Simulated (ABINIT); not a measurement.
# CoIr (P-6m2) in ABINIT: single point with PBE

Aim: the single point of CoIr with PBE.

All numbers are computed with ABINIT 10.8.3 (patched build); they aren't measurements. Logs are shortened: lines on timing, memory, paths and dates and some standing lists are left out, and cuts for length are marked. The log counts tension as positive stress, the text compression.

### 1 The structure

Symmetry: P-6m2, No. 187, hexagonal system. The conventional cell has a = 2.675 Å, b = 2.675 Å, c = 4.103 Å, α = 90.00°, β = 90.00°, γ = 120.00°. Ir (site symmetry -6m2) is surrounded by 6 Co at 2.57 Å and 6 Ir at 2.67 Å. Co (site symmetry -6m2) has 6 Ir at 2.57 Å and 6 Co at 2.67 Å as nearest neighbours.

The cell comes from a database or a generator and needn't be the stable form of this composition.

### 2 Single point, PBE, collinear spin, ferromagnetic start

Input file run.abi:

```
# Pseudopotentials
pp_dirpath "./"
pseudos "Ir.GGA_PBE-JTH.xml, Co.GGA_PBE-JTH.xml"

# Structure
acell 2.6746398389 2.674639839 4.102521 Angstrom
rprim
     1.0000000000     0.0000000000     0.0000000000
    -0.5000000000     0.8660254038     0.0000000000
     0.0000000000     0.0000000000     1.0000000000
ntypat 2
znucl 77 27
natom 2
typat 1 2
xred
     0.6666666667     0.3333333333     0.5000000000
     0.0000000000     0.0000000000     0.0000000000

# Plane-wave basis
ecut 707.496042 eV
pawecutdg 48.0
pawxcdev 0

# k points
kptopt 1
ngkpt 11 11 7
nshiftk 1
shiftk 0.0 0.0 0.0

# Exchange and correlation
ixc 11

# Bands and occupations
nband 21
occopt 3
tsmear 0.05 eV

# Spin
nsppol 2
spinat
     0.0000000000     0.0000000000     1.5000000000
     0.0000000000     0.0000000000     5.0000000000

# SCF cycle
nstep 100
tolvrs 1.0e-9

# Output
iomode 3
prtwf 0
prtden 0
prteig 0
prtebands 0
```

Potentials or basis: JTH PAW PBE v2.0.

The run is started by

```sh
$ abinit run.abi > log 2>&1
```

run.abo:

```text
.Version 10.8.3 of ABINIT
 Symmetries : space group P-6 m 2 (#187); Bravais hP (primitive hexag.)
================================================================================
 Values of the parameters that define the memory need of the present run
     intxc =       0    ionmov =       0      iscf =      17    lmnmax =      18
     lnmax =       6     mgfft =      36  mpssoang =       3    mqgrid =    3001
     natom =       2  nloc_mem =       2    nspden =       2   nspinor =       1
    nsppol =       2      nsym =      12    n1xccc =       1    ntypat =       2
    occopt =       3   xclevel =       2
       mpw =        1095          nfft =       20736          nkpt =          64
 PAW method is used; the additional fine FFT grid is defined by:
   mgfftf=        50    nfftf =     51200
================================================================================
================================================================================

--------------------------------------------------------------------------------
------------- Echo of variables that govern the present computation ------------
--------------------------------------------------------------------------------
 -outvars: echo values of preprocessed input variables --------
            acell      5.0543367810E+00  5.0543367812E+00  7.7526411158E+00 Bohr
              amu      1.92220000E+02  5.89332000E+01
             ecut      2.60000000E+01 Hartree
                       outvar_i_n : Printing only first  50 k-points.
              ixc          11
                       outvar_i_n : Printing only first  50 k-points.
         kptrlatt       11    0    0      0   11    0      0    0    7
          kptrlen      5.42684878E+01
            natom           2
            nband          21
            ngfft          24      24      36
          ngfftdg          32      32      50
             nkpt          64
           nspden           2
           nsppol           2
            nstep         100
             nsym          12
           ntypat           2
                       prtocc : prtvol=0, do not print more k-points.
                       1.000000  1.000000  1.000000  1.000000  1.000000  1.000000
                       1.000000  1.000000  1.000000  1.000000  1.000000  1.000000
                       1.000000  1.000000  1.000000  1.000000  0.000000  0.000000
                       0.000000  0.000000  0.000000
                       1.000000  1.000000  1.000000  1.000000  1.000000  1.000000
                       1.000000  1.000000  1.000000  1.000000  1.000000  1.000000
                       1.000000  1.000000  1.000000  1.000000  0.000000  0.000000
                       0.000000  0.000000  0.000000
                       1.000000  1.000000  1.000000  1.000000  1.000000  1.000000
                       1.000000  1.000000  1.000000  1.000000  1.000000  1.000000
                       1.000000  1.000000  1.000000  1.000000  0.000000  0.000000
                       0.000000  0.000000  0.000000
                       1.000000  1.000000  1.000000  1.000000  1.000000  1.000000
                       1.000000  1.000000  1.000000  1.000000  1.000000  1.000000
                       1.000000  1.000000  1.000000  1.000000  0.000000  0.000000
                       0.000000  0.000000  0.000000
                       1.000000  1.000000  1.000000  1.000000  1.000000  1.000000
[... 168 lines left out ...]
                       1.000000  1.000000  1.000000  1.000000  1.000000  1.000000
                       1.000000  1.000000  1.000000  1.000000  0.000000  0.000000
                       0.000000  0.000000  0.000000
                       1.000000  1.000000  1.000000  1.000000  1.000000  1.000000
                       1.000000  1.000000  1.000000  1.000000  1.000000  1.000000
                       1.000000  1.000000  1.000000  1.000000  0.000000  0.000000
                       0.000000  0.000000  0.000000
                       1.000000  1.000000  1.000000  1.000000  1.000000  1.000000
                       1.000000  1.000000  1.000000  1.000000  1.000000  1.000000
                       1.000000  1.000000  1.000000  1.000000  0.000000  0.000000
                       0.000000  0.000000  0.000000
                       1.000000  1.000000  1.000000  1.000000  1.000000  1.000000
                       1.000000  1.000000  1.000000  1.000000  1.000000  1.000000
                       1.000000  1.000000  1.000000  1.000000  0.000000  0.000000
                       0.000000  0.000000  0.000000
                       prtocc : prtvol=0, do not print more k-points.
           occopt           3
        pawecutdg      4.80000000E+01 Hartree
         pawxcdev           0
           prtden           0
        prtebands           0
           prteig           0
            prtwf           0
            rprim      1.0000000000E+00  0.0000000000E+00  0.0000000000E+00
                      -5.0000000000E-01  8.6602540380E-01  0.0000000000E+00
                       0.0000000000E+00  0.0000000000E+00  1.0000000000E+00
          spgroup         187
           spinat      0.0000000000E+00  0.0000000000E+00  1.5000000000E+00
                       0.0000000000E+00  0.0000000000E+00  5.0000000000E+00
           tolvrs      1.00000000E-09
           tsmear      1.83746611E-03 Hartree
            typat      1  2
           useylm           1
                       outvars : Printing only first  50 k-points.
           xangst      1.3373199196E+00  7.7210201545E-01  2.0512605000E+00
                       1.3373225047E-10 -7.7210293662E-11  4.5547132732E-16
            xcart      2.5271683907E+00  1.4590613505E+00  3.8763205579E+00
                       2.5271732758E-10 -1.4590630912E-10  8.6071606684E-16
             xred      6.6666666670E-01  3.3333333330E-01  5.0000000000E-01
                       3.3333410106E-11 -3.3333373099E-11  1.1102230246E-16
            znucl       77.00000   27.00000

================================================================================

 chkinp: Checking input parameters for consistency.

[... 105 lines left out ...]
lattice_angles: [ 90.000,  90.000, 120.000, ] # degrees, (23, 13, 12)
lattice_volume:   1.7151759E+02
convergence: {deltae: -1.336E-12, res2:  8.317E-10, residm:  2.621E-05, diffor: null, }
etotal    :  -2.23453883E+02
entropy   :   0.00000000E+00
fermie    :   5.30801486E-01
cartesian_stress_tensor: # hartree/bohr^3
- [ -1.15493563E-04,   1.17572058E-12,   0.00000000E+00, ]
- [  1.17572058E-12,  -1.15493569E-04,   0.00000000E+00, ]
- [  0.00000000E+00,   0.00000000E+00,  -3.59387804E-04, ]
pressure_GPa:   5.7898E+00
xred      :
- [  6.6667E-01,   3.3333E-01,   5.0000E-01, Ir]
- [  3.3333E-11,  -3.3333E-11,   1.1102E-16, Co]
cartesian_forces: # hartree/bohr
- [ -0.00000000E+00,  -0.00000000E+00,  -0.00000000E+00, ]
- [ -0.00000000E+00,  -0.00000000E+00,  -0.00000000E+00, ]
force_length_stats: {min:   0.00000000E+00, max:   0.00000000E+00, mean:   0.00000000E+00, }
...

 Integrated electronic and magnetization densities in atomic spheres:
 ------------------------------------------------------------------------------------------------------------
 Radius=ratsph(iatom), smearing ratsm=  0.0000. Diff(up-dn)=approximate z local magnetic moment.
    Atom    Radius    up_density   dn_density  Total(up+dn)  Diff(up-dn)
    1 Ir   2.51066     6.968840     6.695799     13.664639     0.273041
    2 Co   2.10903     8.566358     6.941042     15.507400     1.625317
 ------------------------------------------------------------------------------------------------------------
  Sum:                15.535198    13.636840     29.172039     1.898358
 Total magnetization (from the atomic spheres):                1.898358
 Total magnetization (exact up - dn):                          1.835700

================================================================================

 ----iterations are completed or convergence reached----

 Mean square residual over all n,k,spin=   17.014E-09; max=  26.208E-06
 reduced coordinates (array xred) for    2 atoms
       0.666666666700      0.333333333300      0.500000000000
       0.000000000033     -0.000000000033      0.000000000000
 rms dE/dt=  0.0000E+00; max dE/dt=  0.0000E+00; dE/dt below (all hartree)
    1       0.000000000000      0.000000000000      0.000000000000
    2       0.000000000000      0.000000000000      0.000000000000

 cartesian coordinates (angstrom) at end:
    1      1.33731991956707     0.77210201545264     2.05126050000000
    2      0.00000000013373    -0.00000000007721     0.00000000000000

 cartesian forces (hartree/bohr) at end:
    1     -0.00000000000000    -0.00000000000000    -0.00000000000000
    2     -0.00000000000000    -0.00000000000000    -0.00000000000000
 frms,max,avg= 0.0000000E+00 0.0000000E+00   0.000E+00  0.000E+00  0.000E+00 h/b

 cartesian forces (eV/Angstrom) at end:
    1     -0.00000000000000    -0.00000000000000    -0.00000000000000
    2     -0.00000000000000    -0.00000000000000    -0.00000000000000
 frms,max,avg= 0.0000000E+00 0.0000000E+00   0.000E+00  0.000E+00  0.000E+00 e/A
 length scales=  5.054336780963  5.054336781152  7.752641115785 bohr
              =  2.674639838900  2.674639839000  4.102521000000 angstroms
 Fermi (or HOMO) energy (hartree) =   0.53080   Average Vxc (hartree)=  -0.47580
 Magnetization (Bohr magneton)=  1.83570994E+00
 Total spin up =  1.69178550E+01   Total spin down =  1.50821450E+01
 Eigenvalues (hartree) for nkpt=  64  k points, SPIN UP:
 kpt#   1, nband= 21, wtk=  0.00118, kpt=  0.0000  0.0000  0.0000 (reduced coord)
  -3.00217   -1.65500   -1.64845   -1.64845   -1.29068   -1.28215   -1.28215    0.15429
   0.28319    0.40334    0.40334    0.43167    0.44175    0.44175    0.44527    0.44527
   0.53132    0.53132    0.53611    0.72924    0.81657
      occupation numbers for kpt#   1
   1.00000    1.00000    1.00000    1.00000    1.00000    1.00000    1.00000    1.00000
   1.00000    1.00000    1.00000    1.00000    1.00000    1.00000    1.00000    1.00000
   0.43024    0.43024    0.05272    0.00000    0.00000
 prteigrs : prtvol=0 or 1, do not print more k-points.

 Eigenvalues (hartree) for nkpt=  64  k points, SPIN DOWN:
 kpt#   1, nband= 21, wtk=  0.00118, kpt=  0.0000  0.0000  0.0000 (reduced coord)
  -2.93035   -1.58688   -1.57759   -1.57759   -1.28155   -1.27538   -1.27538    0.15578
   0.29180    0.41079    0.41079    0.48147    0.48314    0.48314    0.50000    0.50000
   0.53640    0.56031    0.56031    0.72334    0.83481
      occupation numbers for kpt#   1
   1.00000    1.00000    1.00000    1.00000    1.00000    1.00000    1.00000    1.00000
   1.00000    1.00000    1.00000    1.00000    1.00000    1.00000    1.00000    1.00000
   0.04545    0.00000    0.00000    0.00000    0.00000
 prteigrs : prtvol=0 or 1, do not print more k-points.

--- !EnergyTerms
iteration_state     : {dtset: 1, }
comment             : Components of total free energy in Hartree
kinetic             :  2.13650217590401E+01
hartree             :  4.57027415979127E+01
xc                  : -6.76744346082667E+00
Ewald energy        : -1.67851004890215E+02
psp_core            :  9.36166947390531E+00
local_psp           : -1.58283336731198E+02
PAW spherical_terms :  3.30193714630201E+01
internal            : -2.23452980788362E+02
'-kT*entropy'       : -9.05182256135663E-04
total_energy        : -2.23453885970619E+02
total_energy_eV     : -6.08048999931190E+03
...

--- !EnergyTermsDC
iteration_state     : {dtset: 1, }
comment             : '"Double-counting" decomposition of free energy'
band_energy         : -1.59783453546001E+01
Ewald energy        : -1.67851004890215E+02
psp_core            :  9.36166947390531E+00
xc_dc               : -4.39363809867294E+01
PAW spherical_terms : -5.04891602791472E+00
internal            : -2.23452977785554E+02
'-kT*entropy'       : -9.05182256135663E-04
total_energy_dc     : -2.23453882967810E+02
total_energy_dc_eV  : -6.08048991760132E+03
...

--- !EnergyTermsWithPAWCore
iteration_state     : {dtset: 1, }
comment             : 'Components of total free energy, including PAW core contributions'
Total energy        : -1.92213369251155E+04
Total energy DC     : -1.92213369221127E+04
Total energy (eV)   : -5.23039223233454E+05
Total energy DC (eV): -5.23039223151743E+05
...

 Cartesian components of stress tensor (hartree/bohr^3)
  sigma(1 1)= -1.15493563E-04  sigma(3 2)=  0.00000000E+00
  sigma(2 2)= -1.15493569E-04  sigma(3 1)=  0.00000000E+00
  sigma(3 3)= -3.59387804E-04  sigma(2 1)=  1.17572058E-12

-Cartesian components of stress tensor (GPa)         [Pressure=  5.7898E+00 GPa]
- sigma(1 1)= -3.39793795E+00  sigma(3 2)=  0.00000000E+00
- sigma(2 2)= -3.39793812E+00  sigma(3 1)=  0.00000000E+00
- sigma(3 3)= -1.05735542E+01  sigma(2 1)=  3.45908938E-08

== END DATASET(S) ==============================================================
================================================================================

 -outvars: echo values of variables after computation  --------
            acell      5.0543367810E+00  5.0543367812E+00  7.7526411158E+00 Bohr
           etotal     -2.2345388297E+02
            fcart     -0.0000000000E+00 -0.0000000000E+00 -0.0000000000E+00
                      -0.0000000000E+00 -0.0000000000E+00 -0.0000000000E+00
            rprim      1.0000000000E+00  0.0000000000E+00  0.0000000000E+00
                      -5.0000000000E-01  8.6602540380E-01  0.0000000000E+00
                       0.0000000000E+00  0.0000000000E+00  1.0000000000E+00
           strten     -1.1549356331E-04 -1.1549356934E-04 -3.5938780379E-04
                       0.0000000000E+00  0.0000000000E+00  1.1757205837E-12
           xangst      1.3373199196E+00  7.7210201545E-01  2.0512605000E+00
                       1.3373225047E-10 -7.7210293662E-11  4.5547132732E-16
             xred      6.6666666670E-01  3.3333333330E-01  5.0000000000E-01
                       3.3333410106E-11 -3.3333373099E-11  1.1102230246E-16
 Calculation completed.
```

Run time: 3.5 min. Hardware: 1 thread of AMD EPYC 7R43 (Zen 3), shared host; peak memory 0.2 GiB.

What came out:

- Free energy: -6080.4899 eV
- Pressure: 5.8 GPa
- Band gap on the k mesh: none (metal or under the smearing width)
- Net moment: 1.84 μB per cell
- Site moments: Ir +0.27; Co +1.63 μB
- Valence electrons inside the program's atomic spheres: Ir 13.66; Co 15.51

